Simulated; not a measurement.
**CH3Cl2NOW: Born-Oppenheimer dynamics**

Aim: follow CH3Cl2NOW for 30 steps with a Langevin thermostat (1000 K) and see how far bonds stretch and how energy moves between motion and potential.

Program: an electronic-structure code, Gaussian basis. Level of theory: revPBE/def2-SVP with D3(BJ) dispersion. These are calculated values, not measurements.

## Step 1: The geometry

An earlier PBE0-D4 in a triple-zeta def2 set relaxation fixed the geometry. W takes the def2 core potential; no spin-orbit term is included.

SMILES `C[N]=[W](=[O])([Cl])[Cl]`, 9 atoms, charge 0, spin multiplicity 1.

Atoms are counted from 1 here; the program's logs count them from 0.

Bond lengths: C1–N2 1.417 Å, C1–H7 1.095 Å, C1–H8 1.094 Å, C1–H9 1.094 Å, N2–W3 1.735 Å, W3–O4 1.697 Å, W3–Cl5 2.274 Å, W3–Cl6 2.274 Å. Angles: N2–C1–H7 111.5°, N2–C1–H8 109.8°, N2–C1–H9 109.8°, H7–C1–H8 108.9°, H7–C1–H9 108.9°, H8–C1–H9 107.9°, C1–N2–W3 154.7°, N2–W3–O4 107.0°, N2–W3–Cl5 107.4°, N2–W3–Cl6 107.4°, O4–W3–Cl5 109.6°, O4–W3–Cl6 109.5°, Cl5–W3–Cl6 115.6°.

Coordinates:

```xyz
9
charge 0, multiplicity 1
C     0.84011   -1.36755   -0.06338
N     0.40096   -0.02371    0.02603
W    -0.78901    1.23913    0.05530
O    -2.30500    0.49619   -0.11578
Cl   -0.39309    2.58570   -1.73326
Cl   -0.66067    2.24554    2.08989
H    -0.00203   -2.05730   -0.18440
H     1.39243   -1.63766    0.84194
H     1.51633   -1.48034   -0.91634
```

## Step 2: The run

The input, in.yaml:

```yaml
crystal:
  periodic: [false, false, false]
  atoms:
    - {symbol: C, position_ang: [0.840108, -1.367553, -0.063378]}
    - {symbol: N, position_ang: [0.400958, -0.023709, 0.026027]}
    - {symbol: W, position_ang: [-0.789014, 1.239131, 0.055296]}
    - {symbol: O, position_ang: [-2.304997, 0.496187, -0.115781]}
    - {symbol: Cl, position_ang: [-0.393091, 2.585703, -1.733256]}
    - {symbol: Cl, position_ang: [-0.660673, 2.245539, 2.089895]}
    - {symbol: H, position_ang: [-0.002034, -2.057297, -0.184400]}
    - {symbol: H, position_ang: [1.392427, -1.637657, 0.841940]}
    - {symbol: H, position_ang: [1.516328, -1.480336, -0.916342]}
basis:
  gaussian: {orbitals: def2-SVP}
hamiltonian: {xc: {name: revPBE}, dispersion: d3bj}
md: {timestep: 1 fs, n_steps: 30, ensemble: nvt_langevin, temperature: 1000, initial_velocities: maxwell_boltzmann, friction: 0.01, seed: 787}
```

The run is started by

```
dft run in.yaml --threads 4 --pin off --events-out ev --progress --plain --max-ram 11315MiB
```

Output:

```text
Functional definition: revPBE
  name "revPBE"
  cite "Zhang & Yang, Phys. Rev. Lett. 80, 890 (1998) doi:10.1103/PhysRevLett.80.890"
  cite "Perdew, Burke & Ernzerhof, Phys. Rev. Lett. 77, 3865 (1996) doi:10.1103/PhysRevLett.77.3865"
  parameter kappa = 1.245
  parameter beta = 0.06672455060314922
  exchange = pbe_x(kappa = kappa, mu = beta*pi^2/3)
  correlation = pbe_c(beta = beta)
1344 factors; their error is unknown
mean field evaluation 1: about -31464.8108 eV, gradient 9.7e1 eV
mean field evaluation 2: about -31153.5392 eV, gradient 3.3e2 eV
mean field evaluation 4: about -31468.1705 eV, gradient 9.2e1 eV
mean field evaluation 8: about -31484.3119 eV, gradient 3.2e0 eV
mean field evaluation 16: about -31484.2548 eV, gradient 2.1e-3 eV
mean field -31484.25476496 eV, -1157.0250218178 hartree, gradient 1.3e-5 eV, S^2 0.000000; 0 other end points of the search recorded, 0 dependent functions left out
the calculation of the forces begins
reference -31484.25484339 eV, -1157.0250247002 hartree; 36, 36 occupied and 89, 89 virtual orbitals, 1344 factors
md step     0: t =     0.00 fs  T =   888.9 K  F+E_penalty+E_count = -31484.86683256 eV  E_kin = 1.034080 eV  (33 SCF iters)
these checks for a lower state are left out or cut short: starts, cluster_reference, orbital_swaps, neighbouring_geometries, increment
1344 factors; their error is unknown
mean field -31484.08218750 eV, -1157.0186797132 hartree, gradient 1.7e-5 eV, S^2 0.000000; 0 other end points of the search recorded, 0 dependent functions left out
the calculation of the forces begins
reference -31484.08226582 eV, -1157.0186825915 hartree; 36, 36 occupied and 89, 89 virtual orbitals, 1344 factors
md step     1: t =     1.00 fs  T =   769.9 K  F+E_penalty+E_count = -31484.69569200 eV  E_kin = 0.895643 eV  (34 SCF iters, 19 dispersion substeps)
these checks for a lower state are left out or cut short: starts, cluster_reference, orbital_swaps, neighbouring_geometries, increment
1344 factors; their error is unknown
mean field evaluation 32: about -31483.9012 eV, gradient 2.4e-1 eV
mean field -31483.90136378 eV, -1157.0120345641 hartree, gradient 1.2e-5 eV, S^2 0.000000; 0 other end points of the search recorded, 0 dependent functions left out
the calculation of the forces begins
reference -31483.90144189 eV, -1157.0120374344 hartree; 36, 36 occupied and 89, 89 virtual orbitals, 1344 factors
md step     2: t =     2.00 fs  T =   648.8 K  F+E_penalty+E_count = -31484.51545094 eV  E_kin = 0.754792 eV  (35 SCF iters, 19 dispersion substeps)
[... from here on, the SCF cycles and remarks between the steps are left out ...]
md step     3: t =     3.00 fs  T =   714.5 K  F+E_penalty+E_count = -31484.54468892 eV  E_kin = 0.831262 eV  (35 SCF iters, 19 dispersion substeps)
md step     4: t =     4.00 fs  T =   753.2 K  F+E_penalty+E_count = -31484.57625176 eV  E_kin = 0.876248 eV  (34 SCF iters, 19 dispersion substeps)
md step     5: t =     5.00 fs  T =   648.6 K  F+E_penalty+E_count = -31484.44632415 eV  E_kin = 0.754516 eV  (35 SCF iters, 19 dispersion substeps)
md step     6: t =     6.00 fs  T =   524.6 K  F+E_penalty+E_count = -31484.25215083 eV  E_kin = 0.610334 eV  (33 SCF iters, 19 dispersion substeps)
md step     7: t =     7.00 fs  T =   496.7 K  F+E_penalty+E_count = -31484.11792226 eV  E_kin = 0.577782 eV  (34 SCF iters, 19 dispersion substeps)
md step     8: t =     8.00 fs  T =   474.4 K  F+E_penalty+E_count = -31484.12195087 eV  E_kin = 0.551919 eV  (35 SCF iters, 19 dispersion substeps)
md step     9: t =     9.00 fs  T =   590.9 K  F+E_penalty+E_count = -31484.26173521 eV  E_kin = 0.687464 eV  (34 SCF iters, 19 dispersion substeps)
md step    10: t =    10.00 fs  T =   797.7 K  F+E_penalty+E_count = -31484.48212895 eV  E_kin = 0.927943 eV  (34 SCF iters, 19 dispersion substeps)
md step    11: t =    11.00 fs  T =   912.9 K  F+E_penalty+E_count = -31484.66020931 eV  E_kin = 1.061964 eV  (34 SCF iters, 19 dispersion substeps)
md step    12: t =    12.00 fs  T =   908.2 K  F+E_penalty+E_count = -31484.63496007 eV  E_kin = 1.056601 eV  (35 SCF iters, 19 dispersion substeps)
md step    13: t =    13.00 fs  T =   791.2 K  F+E_penalty+E_count = -31484.42361339 eV  E_kin = 0.920463 eV  (34 SCF iters, 19 dispersion substeps)
md step    14: t =    14.00 fs  T =   737.3 K  F+E_penalty+E_count = -31484.34814748 eV  E_kin = 0.857685 eV  (34 SCF iters, 19 dispersion substeps)
md step    15: t =    15.00 fs  T =   861.1 K  F+E_penalty+E_count = -31484.51784524 eV  E_kin = 1.001791 eV  (34 SCF iters, 19 dispersion substeps)
md step    16: t =    16.00 fs  T =   928.6 K  F+E_penalty+E_count = -31484.59633385 eV  E_kin = 1.080318 eV  (33 SCF iters, 19 dispersion substeps)
md step    17: t =    17.00 fs  T =   786.9 K  F+E_penalty+E_count = -31484.47729642 eV  E_kin = 0.915470 eV  (34 SCF iters, 19 dispersion substeps)
md step    18: t =    18.00 fs  T =   724.1 K  F+E_penalty+E_count = -31484.29416315 eV  E_kin = 0.842375 eV  (35 SCF iters, 19 dispersion substeps)
md step    19: t =    19.00 fs  T =   676.2 K  F+E_penalty+E_count = -31484.17385966 eV  E_kin = 0.786628 eV  (35 SCF iters, 19 dispersion substeps)
md step    20: t =    20.00 fs  T =   697.8 K  F+E_penalty+E_count = -31484.17964479 eV  E_kin = 0.811760 eV  (35 SCF iters, 19 dispersion substeps)
md step    21: t =    21.00 fs  T =   798.2 K  F+E_penalty+E_count = -31484.28105105 eV  E_kin = 0.928553 eV  (35 SCF iters, 19 dispersion substeps)
md step    22: t =    22.00 fs  T =   864.9 K  F+E_penalty+E_count = -31484.37946117 eV  E_kin = 1.006128 eV  (35 SCF iters, 19 dispersion substeps)
md step    23: t =    23.00 fs  T =   811.1 K  F+E_penalty+E_count = -31484.36414463 eV  E_kin = 0.943552 eV  (35 SCF iters, 19 dispersion substeps)
md step    24: t =    24.00 fs  T =   699.3 K  F+E_penalty+E_count = -31484.25599949 eV  E_kin = 0.813466 eV  (35 SCF iters, 19 dispersion substeps)
md step    25: t =    25.00 fs  T =   770.5 K  F+E_penalty+E_count = -31484.24915372 eV  E_kin = 0.896394 eV  (35 SCF iters, 19 dispersion substeps)
md step    26: t =    26.00 fs  T =   841.9 K  F+E_penalty+E_count = -31484.35475240 eV  E_kin = 0.979371 eV  (35 SCF iters, 19 dispersion substeps)
md step    27: t =    27.00 fs  T =   901.4 K  F+E_penalty+E_count = -31484.41481447 eV  E_kin = 1.048642 eV  (35 SCF iters, 19 dispersion substeps)
md step    28: t =    28.00 fs  T =   826.2 K  F+E_penalty+E_count = -31484.40078416 eV  E_kin = 0.961171 eV  (35 SCF iters, 19 dispersion substeps)
md step    29: t =    29.00 fs  T =   791.7 K  F+E_penalty+E_count = -31484.36297319 eV  E_kin = 0.921014 eV  (35 SCF iters, 19 dispersion substeps)
these checks for a lower state are left out or cut short: starts, cluster_reference, orbital_swaps, neighbouring_geometries, increment
1344 factors; their error is unknown
mean field evaluation 256: about -31483.7413 eV, gradient 6.3e-6 eV
mean field -31483.74130849 eV, -1157.0061526408 hartree, gradient 6.3e-6 eV, S^2 0.000000; 0 other end points of the search recorded, 0 dependent functions left out
the calculation of the forces begins
reference -31483.74138809 eV, -1157.0061555658 hartree; 36, 36 occupied and 89, 89 virtual orbitals, 1344 factors
1344 factors; their error is unknown
mean field -31483.74130849 eV, -1157.0061526408 hartree, gradient 1.9e-5 eV, S^2 0.000000; 1 other end points of the search recorded, 0 dependent functions left out
the calculation of the forces begins
reference -31483.74138809 eV, -1157.0061555658 hartree; 36, 36 occupied and 89, 89 virtual orbitals, 1344 factors
md step    30: t =    30.00 fs  T =   791.2 K  F+E_penalty+E_count = -31484.34309438 eV  E_kin = 0.920482 eV  (35 SCF iters, 19 dispersion substeps)
Total energy: -31484.34317397 eV, -1157.0282707893 hartree
Atom 0 at     0.919009    -1.307280    -0.335901 Å, force     1.933921    -0.120097    -0.096078 eV/Å
Atom 1 at     0.415918     0.034132     0.021203 Å, force     0.961324    -2.195514    -0.563466 eV/Å
Atom 2 at    -0.813269     1.274376     0.095171 Å, force    -2.948375    -1.770964    -0.917609 eV/Å
Atom 3 at    -2.404179     0.506707    -0.188208 Å, force     2.420365     1.120536     0.285082 eV/Å
Atom 4 at    -0.193031     2.547684    -1.645776 Å, force     0.064532     0.766606    -0.839652 eV/Å
Atom 5 at    -0.857259     2.307267     2.083434 Å, force     0.139401     0.450899     1.134744 eV/Å
Atom 6 at     0.409600    -2.101376     0.245656 Å, force     0.066197     0.133074     0.515213 eV/Å
Atom 7 at     2.133831    -1.420245    -0.169018 Å, force    -2.674648     0.447845    -0.184093 eV/Å
Atom 8 at     0.734612    -1.694407    -1.402958 Å, force     0.037283     1.167614     0.665860 eV/Å
Dipole moment:     0.452872    -0.273865    -0.031078 e Å
```

It took 53 s on 4 threads of Arm Neoverse V2, shared host.

## Step 3: Frames and traces

Every 2 steps, with energies from the start:

```
time (fs)  T (K)  potential (meV)  C1–H8 (Å)
      0.0    889              0.0      1.094
      2.0    649            351.4      1.003
      4.0    753            290.6      1.105
      6.0    525            614.7      1.254
      8.0    474            744.9      1.304
     10.0    798            384.7      1.222
     12.0    908            231.9      1.058
     14.0    737            518.7      0.987
     16.0    929            270.5      1.109
     18.0    724            572.7      1.241
     20.0    698            687.2      1.247
     22.0    865            487.4      1.127
     24.0    699            610.8      1.015
     26.0    842            512.1      1.055
     28.0    826            466.0      1.179
     30.0    791            523.7      1.231
```

Positions (Å) and forces (eV/Å) at 30.0 fs:

```xyz
9

C     0.919   -1.307   -0.336    1.934   -0.120   -0.096
N     0.416    0.034    0.021    0.961   -2.196   -0.563
W    -0.813    1.274    0.095   -2.948   -1.771   -0.918
O    -2.404    0.507   -0.188    2.420    1.121    0.285
Cl   -0.193    2.548   -1.646    0.065    0.767   -0.840
Cl   -0.857    2.307    2.083    0.139    0.451    1.135
H     0.410   -2.101    0.246    0.066    0.133    0.515
H     2.134   -1.420   -0.169   -2.675    0.448   -0.184
H     0.735   -1.694   -1.403    0.037    1.168    0.666
```

## Step 4: What came out

| quantity | value |
| --- | --- |
| length | 30 steps of 1.0 fs |
| temperature, first and last frame | 889, 791 K |
| temperature, second half | mean 798 K, from 676 to 929 K |
| swing of the potential | 749 meV |
| range of C1–H8 | 0.987 to 1.304 Å |

From 889 K at the start the temperature swings between 474 and 929 K: with 9 atoms it has no steady value yet; energy flows between kinetic and potential parts, and any thermostat adds or takes heat. The first value differs from the one set because the log counts other degrees of freedom than the draw of velocities did. C1–H8 swings most, by 0.32 Å; no bond breaks. A run of 30 fs gives no averages.
